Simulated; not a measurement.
# InH₃ (triplet): wave-function methods side by side at distance In1–H2 = 6.088 Å, def2-SVP, part 2 of 2

Gaussian basis; def2-SVP, core rule «outside noble gas», up to 9 orbitals frozen. The steps go on from the part before.

## (9) CASSCF and MRCISD+Q, 4 electrons in 4 orbitals

in.yaml

```yaml
crystal:
  periodic: [false, false, false]
  atoms:
    - {symbol: In, position_ang: [0.000000, 0.053716, -0.033446]}
    - {symbol: H, position_ang: [0.000000, -5.978252, -0.857525]}
    - {symbol: H, position_ang: [0.384545, -0.070358, 2.333758]}
    - {symbol: H, position_ang: [-0.384545, -0.070358, 2.333758]}
basis:
  gaussian: {orbitals: def2-SVP}
magnetization: {spin_polarized: false, initial_magnetization: 2}
correlation: {method: fic_mrcisd_q, electrons: outside_noble_gas, active_space: {window: {electrons: 4, orbitals: 4}}}
```

On the command line:

```console
$ dft run in.yaml --threads 1 --pin off --events-out ev --progress --plain --max-ram 2393MiB
```

The program printed, shortened:

```text
Functional definition: HF
  name "HF"
  cite "Fock, Z. Phys. 61, 126 (1930) doi:10.1007/BF01340294"
  parent pbe
[...]
494 factors; integrals over basis functions are off by at most 6.0e-4 eV
[...]
mean field -5192.50910873 eV, -190.8211901366 hartree, gradient 7.8e-7 eV, S^2 2.000000; 8 other end points of the search recorded, 0 dependent functions left out
reference -5192.50910873 eV, -190.8211901366 hartree; 13, 11 occupied and 28, 30 virtual orbitals, 494 factors
state -5193.00283365 eV, -190.8393341930 hartree
contracted CI cycle   1: correlation 0.00000000 eV, 0.0000000000 hartree, residual 8.08e0 eV
contracted CI cycle   2: correlation -1.53047982 eV, -0.0562440961 hartree, residual 1.57e0 eV
contracted CI cycle   3: correlation -1.59022255 eV, -0.0584396009 hartree, residual 5.01e-1 eV
[...]
contracted CI cycle   2: correlation -1.69264359 eV, -0.0622035047 hartree, residual 1.77e0 eV
contracted CI cycle   3: correlation -1.75998189 eV, -0.0646781416 hartree, residual 4.46e-1 eV
contracted CI cycle   4: correlation -1.76461782 eV, -0.0648485087 hartree, residual 1.38e-1 eV
contracted CI cycle   5: correlation -1.76507860 eV, -0.0648654422 hartree, residual 4.69e-2 eV
contracted CI cycle   6: correlation -1.76512855 eV, -0.0648672779 hartree, residual 1.42e-2 eV
contracted CI cycle   7: correlation -1.76513288 eV, -0.0648674369 hartree, residual 3.90e-3 eV
contracted CI cycle   8: correlation -1.76513327 eV, -0.0648674513 hartree, residual 1.31e-3 eV
contracted CI cycle   9: correlation -1.76513331 eV, -0.0648674527 hartree, residual 4.05e-4 eV
state -5192.82741873 eV, -190.8328878135 hartree; corrected -5194.68678538 eV, -190.9012182776 hartree
state -5193.00283365 eV, -190.8393341930 hartree; corrected -5194.69708922 eV, -190.9015969368 hartree
Total energy: -5194.69708922 eV, -190.9015969368 hartree
```

Wall time 6 s (1 thread of AMD EPYC, shared host).

From the report: 16 determinants; active occupations 1.98, 1.00, 1.00, 0.02.

## (10) CASSCF and NEVPT2, 4 electrons in 4 orbitals

in.yaml, as its differences from that of step 9:

```diff
@@ -10,2 +10,2 @@
 magnetization: {spin_polarized: false, initial_magnetization: 2}
-correlation: {method: fic_mrcisd_q, electrons: outside_noble_gas, active_space: {window: {electrons: 4, orbitals: 4}}}
+correlation: {method: sc_nevpt2, electrons: outside_noble_gas, active_space: {window: {electrons: 4, orbitals: 4}}}
```

The command is unchanged.

The program printed, shortened:

```text
Functional definition: HF
  name "HF"
  cite "Fock, Z. Phys. 61, 126 (1930) doi:10.1007/BF01340294"
  parent pbe
[...]
494 factors; integrals over basis functions are off by at most 6.0e-4 eV
[...]
mean field -5192.50910873 eV, -190.8211901366 hartree, gradient 7.8e-7 eV, S^2 2.000000; 8 other end points of the search recorded, 0 dependent functions left out
reference -5192.50910873 eV, -190.8211901366 hartree; 13, 11 occupied and 28, 30 virtual orbitals, 494 factors
state -5193.00283365 eV, -190.8393341930 hartree
state -5193.00283365 eV, -190.8393341930 hartree; corrected -5194.12902856 eV, -190.8807210926 hartree
state -5192.82741873 eV, -190.8328878135 hartree
state -5192.82741873 eV, -190.8328878135 hartree; corrected -5194.13095259 eV, -190.8807917994 hartree
state -5192.82741873 eV, -190.8328878135 hartree; corrected -5194.13095259 eV, -190.8807917994 hartree
the orbitals are reached from a further start. From the first start the search ends at -5193.00282828 eV, -190.8393339957 hartree
WARN: the results are in doubt because another end's mean lies 0.175 eV lower, and its corrected mean 0.002 eV higher
Total energy: -5194.13095259 eV, -190.8807917994 hartree
In doubt: another end's mean lies 0.175 eV lower, and its corrected mean 0.002 eV higher
```

Run time: 4.8 s. Hardware: 1 thread of AMD EPYC, shared host.

From the report: 18 determinants; active occupations 1.95, 1.00, 1.00, 0.05. Mind the lines of doubt at the end of the log.

## (11) CASSCF and MRCISD+Q, 6 electrons in 7 orbitals

in.yaml, as its differences from that of step 10:

```diff
@@ -10,2 +10,2 @@
 magnetization: {spin_polarized: false, initial_magnetization: 2}
-correlation: {method: sc_nevpt2, electrons: outside_noble_gas, active_space: {window: {electrons: 4, orbitals: 4}}}
+correlation: {method: fic_mrcisd_q, electrons: outside_noble_gas, active_space: {window: {electrons: 6, orbitals: 7}, shells: [{species: H, l: s, shell: 1}, {species: In, l: s, shell: 5}, {species: In, l: p, shell: 5}]}}
```

Launched as before.

The program printed, shortened:

```text
Functional definition: HF
  name "HF"
  cite "Fock, Z. Phys. 61, 126 (1930) doi:10.1007/BF01340294"
  parent pbe
[...]
834 factors; integrals over basis functions are off by at most 1.2e-7 eV
[...]
mean field -5192.50913328 eV, -190.8211910391 hartree, gradient 7.8e-7 eV, S^2 2.000000; 8 other end points of the search recorded, 0 dependent functions left out
reference -5192.50913328 eV, -190.8211910391 hartree; 13, 11 occupied and 28, 30 virtual orbitals, 834 factors
state -5193.58370694 eV, -190.8606808925 hartree
contracted CI cycle   1: correlation 0.00000000 eV, 0.0000000000 hartree, residual 7.29e0 eV
contracted CI cycle   2: correlation -0.99832210 eV, -0.0366876604 hartree, residual 1.41e0 eV
contracted CI cycle   3: correlation -1.03775049 eV, -0.0381366272 hartree, residual 3.42e-1 eV
contracted CI cycle   4: correlation -1.03985136 eV, -0.0382138326 hartree, residual 8.77e-2 eV
contracted CI cycle   5: correlation -1.04000414 eV, -0.0382194472 hartree, residual 2.50e-2 eV
contracted CI cycle   6: correlation -1.04001443 eV, -0.0382198255 hartree, residual 6.72e-3 eV
contracted CI cycle   7: correlation -1.04001520 eV, -0.0382198538 hartree, residual 1.96e-3 eV
contracted CI cycle   8: correlation -1.04001527 eV, -0.0382198561 hartree, residual 5.95e-4 eV
state -5193.58370694 eV, -190.8606808925 hartree; corrected -5194.65554424 eV, -190.9000701868 hartree
Total energy: -5194.65554424 eV, -190.9000701868 hartree
Checks for a lower state left out: starts, orbital_swaps
```

Run time: 7.5 s. Hardware: 1 thread of AMD EPYC, shared host.

From the report: 600 determinants; active occupations 1.98, 1.93, 1.00, 1.00, 0.04, 0.03, 0.02.

## (12) CASSCF and NEVPT2, 6 electrons in 7 orbitals

in.yaml

```yaml
crystal:
  periodic: [false, false, false]
  atoms:
    - {symbol: In, position_ang: [0.000000, 0.053716, -0.033446]}
    - {symbol: H, position_ang: [0.000000, -5.978252, -0.857525]}
    - {symbol: H, position_ang: [0.384545, -0.070358, 2.333758]}
    - {symbol: H, position_ang: [-0.384545, -0.070358, 2.333758]}
basis:
  gaussian: {orbitals: def2-SVP}
magnetization: {spin_polarized: false, initial_magnetization: 2}
correlation: {method: sc_nevpt2, electrons: outside_noble_gas, active_space: {window: {electrons: 6, orbitals: 7}, shells: [{species: H, l: s, shell: 1}, {species: In, l: s, shell: 5}, {species: In, l: p, shell: 5}]}}
```

Launched as before.

The program printed, shortened:

```text
Functional definition: HF
  name "HF"
  cite "Fock, Z. Phys. 61, 126 (1930) doi:10.1007/BF01340294"
  parent pbe
[...]
834 factors; integrals over basis functions are off by at most 1.2e-7 eV
[...]
mean field -5192.50913328 eV, -190.8211910391 hartree, gradient 7.8e-7 eV, S^2 2.000000; 8 other end points of the search recorded, 0 dependent functions left out
reference -5192.50913328 eV, -190.8211910391 hartree; 13, 11 occupied and 28, 30 virtual orbitals, 834 factors
state -5193.58370694 eV, -190.8606808925 hartree
state -5193.58370694 eV, -190.8606808925 hartree; corrected -5194.31429226 eV, -190.8875294079 hartree
Total energy: -5194.31429226 eV, -190.8875294079 hartree
Checks for a lower state left out: starts, orbital_swaps
```

It took 5.5 s on 1 thread of AMD EPYC, shared host.

From the report: 600 determinants; active occupations 1.98, 1.93, 1.00, 1.00, 0.04, 0.03, 0.02.

## (13) Full CI

in.yaml, as its differences from that of step 12:

```diff
@@ -10,2 +10,2 @@
 magnetization: {spin_polarized: false, initial_magnetization: 2}
-correlation: {method: sc_nevpt2, electrons: outside_noble_gas, active_space: {window: {electrons: 6, orbitals: 7}, shells: [{species: H, l: s, shell: 1}, {species: In, l: s, shell: 5}, {species: In, l: p, shell: 5}]}}
+correlation: {method: fci, electrons: outside_noble_gas}
```

Same command.

The program printed, shortened:

```text
Functional definition: HF
  name "HF"
  cite "Fock, Z. Phys. 61, 126 (1930) doi:10.1007/BF01340294"
  parent pbe
[...]
834 factors; integrals over basis functions are off by at most 1.2e-7 eV
[...]
mean field -5192.50913328 eV, -190.8211910391 hartree, gradient 7.8e-7 eV, S^2 2.000000; 8 other end points of the search recorded, 0 dependent functions left out
[...]
determinant -5192.50913328 eV, -190.8211910391 hartree, with singles and doubles -5194.65260770 eV, -190.8999622709 hartree
determinant -5192.37933792 eV, -190.8164211475 hartree, with singles and doubles -5194.51139946 eV, -190.8947729639 hartree
determinant -5192.50913328 eV, -190.8211910391 hartree, with singles and doubles -5194.63013629 eV, -190.8991364620 hartree
determinant -5192.37933792 eV, -190.8164211475 hartree, with singles and doubles -5194.48329885 eV, -190.8937402854 hartree
9 core orbitals not correlated: weight in the atoms' cores, before any rotation towards them, 0.999 or more for the frozen orbitals, at most 0.002 for the correlated occupied ones
reference -5192.50913328 eV, -190.8211910391 hartree; 4, 2 occupied and 28, 30 virtual orbitals, 834 factors
state -5194.66391826 eV, -190.9003779264 hartree
Total energy: -5194.66391826 eV, -190.9003779264 hartree
```

Wall time 2 min (1 thread of AMD EPYC, shared host); peak memory 1.3 GiB.

From the report: 12,300,750 determinants, symmetry A''.

## (14) How many determinants matter

Natural occupations of the FCI state about the gap (report; correlated orbitals 1 to 10): 1.964, 1.910, 1.000, 0.985, 0.040, 0.032, 0.024, 0.008, 0.006, 0.006. The count of effectively unpaired electrons, Σ n²(2 − n)², is 2.05; a single determinant of this spin has 2.

## (15) Misses and costs

The yardstick is full CI for this spin, exact in this basis with these frozen cores. Rows without a time come out of other runs: HF, MP2 and CCSD of CCSD(T), CCSDT of CCSDT(Q), CASSCF and MRCISD of the multireference runs.

Differences are taken before rounding.

| method | energy from the lowest RHF (meV) | from FCI (meV) | time |
| --- | --- | --- | --- |
| RHF | 0.0 | +2154.8 |  |
| UHF | -69.7 | +2085.1 |  |
| RMP2 | -1567.7 | +587.1 |  |
| UMP2 | -1569.4 | +585.4 |  |
| RCCSD | -2121.4 | +33.4 |  |
| UCCSD | -2128.3 | +26.5 |  |
| RCCSD(T) | -2145.9 | +8.9 | 11 s |
| UCCSD(T) | -2151.1 | +3.7 | 7.5 s |
| BCCD(T) | -2146.0 | +8.8 | 8 s |
| RCCSDT | -2154.7 | +0.1 |  |
| UCCSDT | -2159.6 | -4.7 |  |
| RCCSDT(Q) | -2155.1 | -0.3 | 21 s |
| UCCSDT(Q) | -2159.9 | -5.1 | 22 s |
| CASSCF pair | -493.7 | +1661.1 |  |
| MRCISD pair | -2090.0 | +64.8 |  |
| MRCISD+Q pair | -2188.0 | -33.2 | 6 s |
| CASSCF valence | -1074.6 | +1080.2 |  |
| NEVPT2 valence | -1805.2 | +349.6 | 5.5 s |
| MRCISD valence | -2114.6 | +40.2 |  |
| MRCISD+Q valence | -2146.4 | +8.4 | 7.5 s |
| FCI | -2154.8 | 0 | 2 min |

Among the levels timed on like hardware and quicker than the yardstick, those that no quicker one beats, quickest first: NEVPT2 valence (5.5 s, +349.6 meV); MRCISD+Q pair (6 s, -33.2 meV); UCCSD(T) (7.5 s, +3.7 meV); RCCSDT(Q) (21 s, -0.3 meV).

Not comparable, so not listed: CISD; CASSCF and NEVPT2, 4 electrons in 4 orbitals (they don't share determinant, frozen orbitals or solution with the rows shown, or repeat one).

## (16) Outcome

The summary covers parts 1 to 2.

| quantity | value |
| --- | --- |
| FCI below the RHF energy | -2.1548 eV |
| RMP2 from FCI | +587.1 meV |
| UMP2 from FCI | +585.4 meV |
| RCCSD from FCI | +33.4 meV |
| RCCSD(T) from FCI | +8.9 meV |
| UCCSD(T) from FCI | +3.7 meV |
| RCCSDT(Q) from FCI | -0.3 meV |
| UCCSDT(Q) from FCI | -5.1 meV |
| MRCISD+Q pair from FCI | -33.2 meV |
| NEVPT2 valence from FCI | +349.6 meV |
| MRCISD+Q valence from FCI | +8.4 meV |
| levels within 1 kcal/mol (43 meV) | RCCSD, UCCSD, RCCSD(T), UCCSD(T), BCCD(T), RCCSDT, UCCSDT, RCCSDT(Q), UCCSDT(Q), MRCISD+Q pair, MRCISD valence, MRCISD+Q valence |
| T1 diagnostic | 0.016 |
| effectively unpaired electrons | 2.05 |

In words: RCCSD(T) lands +8.9 meV from the yardstick (0.4 % of the correlation energy). One determinant dominates. Of the multireference levels listed MRCISD+Q valence comes nearest in total energy (+8.4 meV), which doesn't show that its space is the better one. These misses are within one basis, not against nature; the frozen cores of restricted and unrestricted runs differ, which can shift their rows.

RCCSDT(Q) reaches 0.3 meV from the reference in 21 s, where FCI took 2 min; the quickest level in the cost chart, NEVPT2 valence, takes 5.5 s and misses by 349.6 meV.
